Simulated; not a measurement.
# CH3Cl on InP (111)

The task, for InP: adsorb CH3Cl from several starts and take the binding apart.

The COD entry's cell or inner coordinates are ideal or old and differ from later refinements, so a difference from it is no clean test against experiment.

Computed with an electronic-structure code (DFT PBE+D3(BJ), scalar-relativistic, plane waves, PAW, unless a step's input says otherwise).

2 further runs of the same task are left out: 2 set aside as unsound or not needed.

### 1 The structure to begin with

Symmetry: P3m1, No. 156, trigonal system. Conventional cell: a = 4.167 Å, b = 4.167 Å, c = 20.253 Å, α = 90.00°, β = 90.00°, γ = 120.00°. Around P (site symmetry 3m) lie 3 In at 2.55 Å. Around In (site symmetry 3m) lie 4 P at 2.55 to 2.81 Å. P (site symmetry 3m) has 4 In at 2.46 to 2.81 Å as nearest neighbours. Around In (site symmetry 3m) lie 3 P at 2.46 Å.

Coordinates:

```
CELL_PARAMETERS angstrom
8.33479 0.00000 0.00000
-4.16740 7.21814 0.00000
0.00000 0.00000 20.25333
ATOMIC_POSITIONS crystal
P 0.50000 0.00000 0.39500
P 0.50000 0.50000 0.39500
P 0.00000 0.00000 0.39500
P 0.00000 0.50000 0.39500
In 0.16667 0.83333 0.43700
In 0.16667 0.33333 0.43700
In 0.66667 0.83333 0.43700
In 0.66667 0.33333 0.43700
P 0.66667 0.83333 0.57570
P 0.66667 0.33333 0.57570
P 0.16667 0.83333 0.57570
P 0.16667 0.33333 0.57570
In 0.33333 0.66667 0.60213
In 0.33333 0.16667 0.60213
In 0.83333 0.66667 0.60213
In 0.83333 0.16667 0.60213
```

Miller indices refer to the conventional cell of the relaxed bulk, F-43m (No. 216): a = 5.894 Å, b = 5.894 Å, c = 5.894 Å, α = 90.00°, β = 90.00°, γ = 90.00°.

It is a (111) slab, 4.3 Å thick as cut, with 16 Å of vacuum, in a 2×2 surface cell; its outer planes are In (top) and P (bottom). An earlier relaxation, lower half held, gave -50828.5060 eV, work function 2.98 eV (top face), 5.73 eV (bottom face), dipole along +c 0.914 e·Å per cell.

### 2 CH3Cl, donor, over a top (In) site

input.yaml reads:

```yaml
crystal:
  lattice:
    - [8.3347933365, 0.0, 0.0]
    - [-4.1673966682, 7.2181427647, 0.0]
    - [0.0, 0.0, 24.4011314137]
  atoms:
    - { symbol: P, position: [0.5, 0.0, 0.3278536501] }
    - { symbol: P, position: [0.5, 0.5, 0.3278536501] }
    - { symbol: P, position: [0.0, 0.0, 0.3278536501] }
    - { symbol: P, position: [0.0, 0.5, 0.3278536501] }
    - { symbol: In, position: [0.1666666667, 0.8333333333, 0.3627154058] }
    - { symbol: In, position: [0.1666666667, 0.3333333333, 0.3627154058] }
    - { symbol: In, position: [0.6666666667, 0.8333333333, 0.3627154058] }
    - { symbol: In, position: [0.6666666667, 0.3333333333, 0.3627154058] }
    - { symbol: P, position: [0.6666666667, 0.8333333333, 0.4778398698] }
    - { symbol: P, position: [0.6666666667, 0.3333333333, 0.4778398698] }
    - { symbol: P, position: [0.1666666667, 0.8333333333, 0.4778398698] }
    - { symbol: P, position: [0.1666666667, 0.3333333333, 0.4778398698] }
    - { symbol: In, position: [0.3333333333, 0.6666666667, 0.4997815124] }
    - { symbol: In, position: [0.3333333333, 0.1666666667, 0.4997815124] }
    - { symbol: In, position: [0.8333333333, 0.6666666667, 0.4997815124] }
    - { symbol: In, position: [0.8333333333, 0.1666666667, 0.4997815124] }
    - { symbol: C, position: [0.3333333333, 0.6666666667, 0.6931332025] }
    - { symbol: Cl, position: [0.3333333333, 0.6666666667, 0.6202677288] }
    - { symbol: H, position: [0.2243396373, 0.5294765007, 0.7082882375] }
    - { symbol: H, position: [0.4705234798, 0.6948655232, 0.7082882375] }
    - { symbol: H, position: [0.305136883, 0.7756579762, 0.7082882375] }
    - { symbol: C, position: [0.8333333333, 1.1666666667, 0.6931332025] }
    - { symbol: Cl, position: [0.8333333333, 1.1666666667, 0.6202677288] }
    - { symbol: H, position: [0.7132297739, 1.1768235433, 0.7082882375] }
    - { symbol: H, position: [0.8231791275, 1.0364081929, 0.7082882375] }
    - { symbol: H, position: [0.9635910986, 1.2867682638, 0.7082882375] }
basis:
  ecutwfc: 420
kpoints:
  mp_grid: { grid: [2, 2, 1] }
hamiltonian:
  xc: pbe
  dispersion: d3bj
scf:
  occupations: { method: gaussian, width: 0.05 }
output:
  forces: true
  eigenvalues: true
relax:
  adjacent_minimum: "off"
  f_tol: 0.04
  max_steps: 100
  constraints: [{ sites: [0, 1, 2, 3, 4, 5, 6, 7] }]
efield:
  axis: 3
  dipole_correction: true
  ramp_width: 0.04
```

Started as:

```
$ dft run input.yaml --threads 4 --pin off --max-ram 10240MiB --backend cpu --events-out ev --progress --plain --runs-dir out
```

Log:

```text
Warning: RAYON_NUM_THREADS=4 ignored (pool sized by the plan → 4); use --threads N
Engine: dft, aarch64-unknown-linux-gnu
Pseudopotentials: kind: paw
Pseudopotential: P, paw, valence charge 5, recommended cutoff 420 eV (normal), P.paw
Pseudopotential: In, paw, valence charge 13, recommended cutoff 420 eV (normal), In.paw
Pseudopotential: C, paw, valence charge 4, recommended cutoff 420 eV (normal), C.paw
Pseudopotential: Cl, paw, valence charge 7, recommended cutoff 420 eV (normal), Cl.paw
Pseudopotential: H, paw, valence charge 1, recommended cutoff 420 eV (normal), H.paw
Functional definition: PBE
  parameter kappa = 0.804
  parameter beta = 0.06672455060314922
  exchange = pbe_x(kappa = kappa, mu = beta*pi^2/3)
  correlation = pbe_c(beta = beta)
Crystal: 26 atoms, lattice volume = 1468.014 Å³
Basis set: ecut = 420 eV, 28569 PW (Γ), exchange–correlation on 120×120×360 points (8 copies of the dense FFT grid, shifted against one another)
Bands: 112, of which v1, the nominal top of the filled ones, is band 86 counted from 1 (85 counted from 0)
Symmetry: 1 space group operations
Space group: P1 (ITA 1), of the structure as read, at distance tolerance 1.1e-4 Å
k-points: 4
Non-local potential: P, projectors of the file, l = 0: 2, l = 1: 2, l = 2: 2
Non-local potential: In, projectors of the file, l = 0: 2, l = 1: 2, l = 2: 2, l = 3: 2
Non-local potential: C, projectors of the file, l = 0: 2, l = 1: 2, l = 2: 1
Non-local potential: Cl, projectors of the file, l = 0: 2, l = 1: 2, l = 2: 2
Non-local potential: H, projectors of the file, l = 0: 2, l = 1: 1
PAW form: soft (Blöchl's): semilocal exchange-correlation on the pseudo side does not see the compensation charge
PAW one-centre angular grid: P, 110 points (default); XC on 64 Gauss nodes
PAW one-centre angular grid: In, 590 points (default); XC on 64 Gauss nodes
PAW one-centre angular grid: C, 110 points (default); XC on 64 Gauss nodes
PAW one-centre angular grid: Cl, 110 points (default); XC on 64 Gauss nodes
PAW one-centre angular grid: H, 110 points (default); XC on 64 Gauss nodes
Initial density: superposition of atomic densities (neutral atoms: chi_scale 0, normalization atom), corrected by the library's trained network
Initial wavefunctions: pseudopotential atomic-orbital guess
Functional: x = pbe(κ = 0.804, μ = 0.2195149727645171), c = pbe(β = 0.06672455060314922)
SCF iter   1: F=—  HF=-53587.532334 eV  |F-HF|=—  |Δ(HF+E_count)|=         —  Δρ=2.77e-3  dr2=2.41e0  ethr=1.77e-3  p=0.687 e·Å  D=8.47e-2 V/Å  ΔV_dip=-2.07 eV  dr2_dipole=1.39e0  V_vac-E_F(+/−)=3.52/5.58 eV  ⟨swp⟩=8.0  Hψ=2158  notcnv=0  defer=38
efield: sawtooth ramp at fractional position 0.9981 (placed from the atoms, in the widest stretch of the axis that holds none; the zero of the levels goes with the place), width 0.0400; the density the first Hamiltonian is built on has a dipole p = 0.687 e·Å; the dipole correction subtracts the counter field D = 8.47e-2 V/Å, which shifts the + side's vacuum level by -2.07 eV against the − side's; the planar-averaged density in the ramp window peaks in size at 3.7e-5 e/Å³
preconditioner: auto → Resta (q_TF=auto, 1.908 Å⁻¹)  ε∞=2.0  [insulator: Δε(μ)=0.187 eV  Ē_g=12.988 eV  σ=0.050 eV  W_gap=0.99  n_scr=188 (ndim 8)  ℏωp=12.7 eV  f_vac=0.587  D(μ)=0.48/eV (n_scr^D=0)  ε∞_Penn≈2.0  vacuum switching on, ρ_ref=1.2e-2 e/Å³]
SCF iter   2: F=—  HF=-53593.964697 eV  |F-HF|=—  |Δ(HF+E_count)|=    6.43e0  Δρ=2.66e-2  dr2=2.36e2  ethr=1.40e-3  p=2.115 e·Å  D=2.61e-1 V/Å  ΔV_dip=-6.36 eV  dr2_dipole=1.41e2  V_vac-E_F(+/−)=0.29/6.65 eV  ⟨swp⟩=3.8  Hψ=764  notcnv=0  defer=75  recentre
preconditioner: auto → LDOS  [metal: Δε(μ)=0.005 eV  Ē_g=12.163 eV  σ=0.050 eV  W_gap=0.06  n_scr=188 (ndim 8)  ℏωp=12.6 eV  f_vac=0.586  D(μ)=59.37/eV (n_scr^D=500)  β→1.0]
SCF iter   3: F=—  HF=-53587.448207 eV  |F-HF|=—  |Δ(HF+E_count)|=    6.52e0  Δρ=2.22e-3  dr2=1.72e0  ethr=1.40e-3  p=0.743 e·Å  D=9.15e-2 V/Å  ΔV_dip=-2.23 eV  dr2_dipole=1.04e0  V_vac-E_F(+/−)=3.40/5.63 eV  ⟨swp⟩=3.2  Hψ=641  notcnv=0  defer=42
[... 36 lines left out ...]
--- Per-component energies (eV) ---
  E_band       = -1767.747962
  E_kinetic    = 3072.493754
  E_local      = -89669.985568  (includes V_loc(G=0)·N_el)
  E_nonlocal   = 3330.325733
  E_hartree    = 42830.916332
  E_xc         = -2567.266897
  E_vxc        = -1697.235385  (∫ρ·V_xc dr)
  E_paw        = -39313.678162  (= ΣΔE_a)
  E_vpaw       = -2497.059097  (= ΣTr[D̂ρ^β])
  E_aug_tail   = -0.007840  (compensation charges beyond the density's cutoff)
  E_efield     = 0.060708  (sawtooth field / dipole correction)
  E_vefield    = 31.870883  (∫n·V_field dr)
  E_ewald      = 28733.162200
  E_disp       = -4.014741  (pairwise vdW)
  E_smearing   = -0.028236  (= −TS)
  E_closure    = -0.000000  (closes the sum)
  Σ components = -53588.022717   (vs F -53588.022717, Δ=0.00e0)
--- Forces (eV/Å), atoms counted from 1 ---
  atom   1  P      0.01147454     0.00441018     0.20166071
  atom   2  P     -0.03624978    -0.06069819     0.00827731
  atom   3  P      0.02209517     0.05322170     0.00235187
  atom   4  P      0.03462542    -0.01772244     0.00879372
  atom   5  In    -0.16868707    -0.07946079    -0.03880284
  atom   6  In    -0.00055870    -0.00218809    -0.04987689
  atom   7  In     0.13997463    -0.08152456    -0.12276667
  atom   8  In    -0.00910078     0.17867299    -0.01017418
  atom   9  P     -0.00136841     0.00080158    -0.00196064
  atom  10  P      0.00182591    -0.00032628     0.00192256
  atom  11  P      0.00070925    -0.00123855    -0.00039487
  atom  12  P      0.00202963    -0.00191564     0.00101272
  atom  13  In     0.00025382     0.00503847     0.00079059
  atom  14  In    -0.00044305     0.00046268    -0.00290722
  atom  15  In     0.00226937    -0.00098792     0.00503843
  atom  16  In    -0.00422869    -0.00108836    -0.00111409
  atom  17  C      0.00001857     0.01366643    -0.00283198
  atom  18  Cl    -0.00374117     0.00131225    -0.00244578
  atom  19  H     -0.00112073     0.00173594    -0.01039829
  atom  20  H     -0.01110581    -0.01906552     0.00649187
  atom  21  H      0.01738322     0.00587022     0.00815246
  atom  22  C      0.00655638    -0.01921492    -0.01216972
  atom  23  Cl    -0.00502136     0.01366188     0.00506422
  atom  24  H      0.00451336     0.00253942     0.00301733
  atom  25  H     -0.00025464     0.00349950     0.00384551
  atom  26  H     -0.00187819     0.00053314    -0.00054846
  max |Σ_I F_I| component: 2.91e-5 eV/Å
--- Band table (eV) ---
[... 4 lines left out ...]
--- Relaxed structure (49 steps of the walk, 48 accepted, 0 SCFs on fresh bases) ---
  F+E_penalty+E_count = -53588.02271672 eV   max|allowed force component| = 1.921e-2 eV/Å
  atoms:
    - { symbol: P, position: [0.5, 0.0, 0.3278536501] }
    - { symbol: P, position: [0.5, 0.5, 0.3278536501] }
    - { symbol: P, position: [0.0, 0.0, 0.3278536501] }
    - { symbol: P, position: [-2.7755575615628914e-17, 0.5, 0.3278536501] }
    - { symbol: In, position: [0.16666666669999997, 0.8333333333, 0.3627154058] }
    - { symbol: In, position: [0.1666666667, 0.3333333333, 0.3627154058] }
    - { symbol: In, position: [0.6666666667, 0.8333333333, 0.3627154058] }
    - { symbol: In, position: [0.6666666667, 0.3333333333, 0.3627154058] }
    - { symbol: P, position: [0.6754701192842296, 0.8207470838174042, 0.4720818830615629] }
    - { symbol: P, position: [0.6798381342459743, 0.35888381522520685, 0.4753596505308927] }
    - { symbol: P, position: [0.1416285157533944, 0.8232936687175421, 0.4744459847616095] }
    - { symbol: P, position: [0.16667048131026488, 0.33337369640670567, 0.47502431341479445] }
    - { symbol: In, position: [0.3367489294004832, 0.678121055978982, 0.48972963933765995] }
    - { symbol: In, position: [0.3403330803798489, 0.1623394720046046, 0.4882185668931215] }
    - { symbol: In, position: [0.8297087572207629, 0.6731584637200088, 0.5330964183574407] }
    - { symbol: In, position: [0.8216510286512564, 0.1597537053582913, 0.4897767462936935] }
    - { symbol: C, position: [0.3004896889873396, 0.8669934024371347, 0.6312240041859671] }
    - { symbol: Cl, position: [0.3345370112013379, 0.6741601704222666, 0.6178934455847034] }
    - { symbol: H, position: [0.2948422798398732, 0.8801875829648752, 0.6756705689221119] }
    - { symbol: H, position: [0.4183331355010116, 0.9902887845366567, 0.6135680573113519] }
    - { symbol: H, position: [0.1702818291293724, 0.8381862647681907, 0.6116648126045344] }
    - { symbol: C, position: [0.8322824889771647, 1.3155664023630773, 0.6411575760114578] }
    - { symbol: Cl, position: [0.8109584143702506, 1.1033515034178687, 0.615092708020079] }
    - { symbol: H, position: [0.7742778182810701, 1.3687864369252578, 0.610542308277058] }
    - { symbol: H, position: [0.7552412147817473, 1.2834221913878585, 0.679669177909798] }
    - { symbol: H, position: [0.9795306994927813, 1.413752044362736, 0.6472776149529138] }
```

Run time: 15 min. Hardware: 4 threads of Arm Neoverse V1, shared host; peak memory 3.6 GiB.

The steps of the relaxation:

| step | E - E(step 1) (eV/cell) | largest force component (eV/Å) |
| --- | --- | --- |
| 1 | 0.0000 | 1.1032 |
| 2 | -0.1185 | 0.3814 |
| 3 | -0.1570 | 0.1231 |
| 4 | -0.1713 | 0.1514 |
| 5 | -0.1787 | 0.3089 |
| 6 | -0.1919 | 0.3859 |
| 7 | -0.2124 | 0.4204 |
| 8 | -0.2429 | 0.4322 |
| 9 | -0.2825 | 0.3907 |
| 10 | -0.3258 | 0.4066 |
| 11 | -0.3621 | 0.4163 |
| 12 | -0.3896 | 0.3707 |
| 13 | -0.4157 | 0.2643 |
| 14 | -0.4329 | 0.0870 |
| 15 | -0.4498 | 0.0881 |
| 16 | -0.4881 | 0.2505 |
| 17 | -0.5803 | 0.3620 |
| 18 | -0.6108 | 0.2160 |
| 19 | -0.5852 | 0.3808 |
| 20 | -0.6370 | 0.0502 |
| 21 | -0.6459 | 0.0413 |
| 22 | -0.6576 | 0.1138 |
| 23 | -0.6716 | 0.1926 |
| 24 | -0.6879 | 0.2166 |
| 25 | -0.7078 | 0.1804 |
| 26 | -0.7261 | 0.1258 |
| 27 | -0.7424 | 0.0839 |
| 28 | -0.7562 | 0.0993 |
| 29 | -0.7673 | 0.1349 |
| 30 | -0.7764 | 0.2150 |
| 31 | -0.7832 | 0.1939 |
| 32 | -0.7937 | 0.1157 |
| 33 | -0.8039 | 0.1066 |
| 34 | -0.8121 | 0.1187 |
| 35 | -0.8189 | 0.1667 |
| 36 | -0.8232 | 0.1890 |
| 37 | -0.8268 | 0.1342 |
| 38 | -0.8295 | 0.1871 |
| 39 | -0.8315 | 0.1879 |
| 40 | -0.8353 | 0.0873 |
| 41 | -0.8373 | 0.0502 |
| 42 | -0.8375 | 0.2379 |
| 43 | -0.8407 | 0.0663 |
| 44 | -0.8416 | 0.0331 |
| 45 | -0.8423 | 0.1187 |
| 46 | -0.8431 | 0.0769 |
| 47 | -0.8433 | 0.0350 |
| 48 | -0.8434 | 0.0350 |
| 49 | -0.8440 | 0.0192 |

Step 1 is the start. Step 19 was tried and not accepted.

The cell repeats along c, and a dipole correction in the vacuum removes the field between the copies.

Atoms 1, 2, 3, 4, 5, 6, 7, 8 (counted from 1; the input counts from 0) are held at their places.

Read from this run: work function 2.91 eV (top face), 5.89 eV (bottom face); dipole along +c 0.992 e·Å per cell.

Plane-averaged electrostatic potential energy of an electron across the slab, counted from the Fermi level:

z (Å), V (eV) and a bar:
```
     2.17       5.89 ##############################
     2.71       5.89 ##############################
     2.98       5.89 ##############################
     3.52       5.89 ##############################
     3.80       5.89 ##############################
     4.34       5.89 ##############################
     4.61       5.89 ##############################
     5.15       5.88 ##############################
     5.42       5.87 ##############################
     5.96       5.79 ##############################
     6.24       5.66 ##############################
     6.78       4.84 ############################
     7.05       3.66 ##########################
     7.59      -2.94 ###############
     7.86      -6.59 #########
     8.40      -9.79 ####
     8.68      -8.22 #######
     9.22      -4.48 #############
     9.76       1.09 ######################
    10.03       2.50 ########################
    10.57       1.92 #######################
    10.84      -0.51 ###################
    11.39     -10.03 ####
    11.66     -12.17 
    12.20      -7.98 #######
    12.47      -4.91 ############
    13.01      -0.63 ###################
    13.29       0.40 #####################
    13.83       2.08 ########################
    14.10       2.23 ########################
    14.64      -0.72 ###################
    14.91      -2.72 ################
    15.45      -2.77 ################
    16.00       0.84 ######################
    16.27       1.87 #######################
    16.81       2.39 ########################
    17.08       2.73 #########################
    17.62       2.88 #########################
    17.89       2.90 #########################
    18.44       2.91 #########################
    18.71       2.91 #########################
    19.25       2.91 #########################
    19.52       2.91 #########################
    20.06       2.91 #########################
    20.33       2.91 #########################
    20.88       2.91 #########################
    21.15       2.91 #########################
    21.69       2.91 #########################
    21.96       2.91 #########################
    22.50       2.91 #########################
```

(Continued in part 2 of 4.)
